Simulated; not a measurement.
**Nb3Sb: which structure is lowest**

2 trial structures of Nb3Sb are relaxed, then compared.

Method: DFT PBE, scalar-relativistic, plane waves, PAW.

### 1 The starting structure

It takes space group Pm-3n (No. 223, cubic). Conventional cell: a = 5.260 Å, b = 5.260 Å, c = 5.260 Å, α = 90.00°, β = 90.00°, γ = 90.00°. Nb (site symmetry -4m2) has 2 Nb at 2.63 Å and 4 Sb at 2.94 Å as nearest neighbours. Around Sb (site symmetry m-3) lie 12 Nb at 2.94 Å.

As a file:

```
CELL_PARAMETERS angstrom
5.26000 0.00000 0.00000
0.00000 5.26000 0.00000
0.00000 0.00000 5.26000
ATOMIC_POSITIONS crystal
Nb 0.25000 0.00000 0.50000
Nb 0.50000 0.75000 0.00000
Nb 0.75000 0.00000 0.50000
Nb 0.50000 0.25000 0.00000
Nb 0.00000 0.50000 0.75000
Nb 0.00000 0.50000 0.25000
Sb 0.00000 0.00000 0.00000
Sb 0.50000 0.50000 0.50000
```

This is candidate A: structure reported for this formula (Pm-3n, No. 223).

### 2 Probe: one point at the start (candidate A)

Contents of input.yaml:

```yaml
crystal:
  lattice:
    - [5.26, 0.0, 0.0]
    - [0.0, 5.26, 0.0]
    - [0.0, 0.0, 5.26]
  atoms:
    - { symbol: Nb, position: [0.25, 0.0, 0.5] }
    - { symbol: Nb, position: [0.5, 0.75, 0.0] }
    - { symbol: Nb, position: [0.75, 0.0, 0.5] }
    - { symbol: Nb, position: [0.5, 0.25, 0.0] }
    - { symbol: Nb, position: [0.0, 0.5, 0.75] }
    - { symbol: Nb, position: [0.0, 0.5, 0.25] }
    - { symbol: Sb, position: [0.0, 0.0, 0.0] }
    - { symbol: Sb, position: [0.5, 0.5, 0.5] }
basis:
  ecutwfc: 420
kpoints:
  mp_grid: { grid: [4, 4, 4] }
hamiltonian:
  xc: pbe
scf:
  occupations: { method: gaussian, width: 0.1 }
  lower_state_search: "off"
output:
  forces: true
  stress: true
  eigenvalues: true
```

The run is started by

```sh
dft run input.yaml --threads 1 --pin off --max-ram 2560MiB --backend cpu --events-out ev --progress --plain --runs-dir out
```

Standard output, shortened:

```text
[...]
SCF converged after 6 iterations
Free energy (F): -40284.974356 eV
[...]
E sigma→0 (E₀):  -40284.966417 eV
Entropy (-TS):   -0.015879 eV (-1.985 meV/atom)
Fermi energy:    17.969808 eV
[...]
--- Forces (eV/Å), atoms counted from 1 ---
  atom   1  Nb     0.00000000     0.00000000     0.00000000
  atom   2  Nb    -0.00000000    -0.00000000     0.00000000
  atom   3  Nb     0.00000000    -0.00000000     0.00000000
  atom   4  Nb     0.00000000     0.00000000    -0.00000000
  atom   5  Nb     0.00000000    -0.00000000     0.00000000
  atom   6  Nb    -0.00000000     0.00000000     0.00000000
  atom   7  Sb     0.00000000    -0.00000000     0.00000000
  atom   8  Sb     0.00000000    -0.00000000     0.00000000
[...]
--- Stress (GPa, compression-positive) ---
        3.429446       0.000000       0.000000
        0.000000       3.429446       0.000000
        0.000000       0.000000       3.429446
  P = ⅓ Tr σ = 3.4294 GPa (34.294 kbar)
--- Band table (eV; the first three rows and the last of 10) ---
[...]
```

It took 6.4 s on 1 thread of Arm Neoverse V1, shared host; peak memory 0.41 GiB.

The probe gives pressure 3.4 GPa, largest force 0.00 eV/Å, gap on this mesh none (metal). By this gap the next run takes a mesh of 8×8×8.

(Continued in part 2 of 4.)
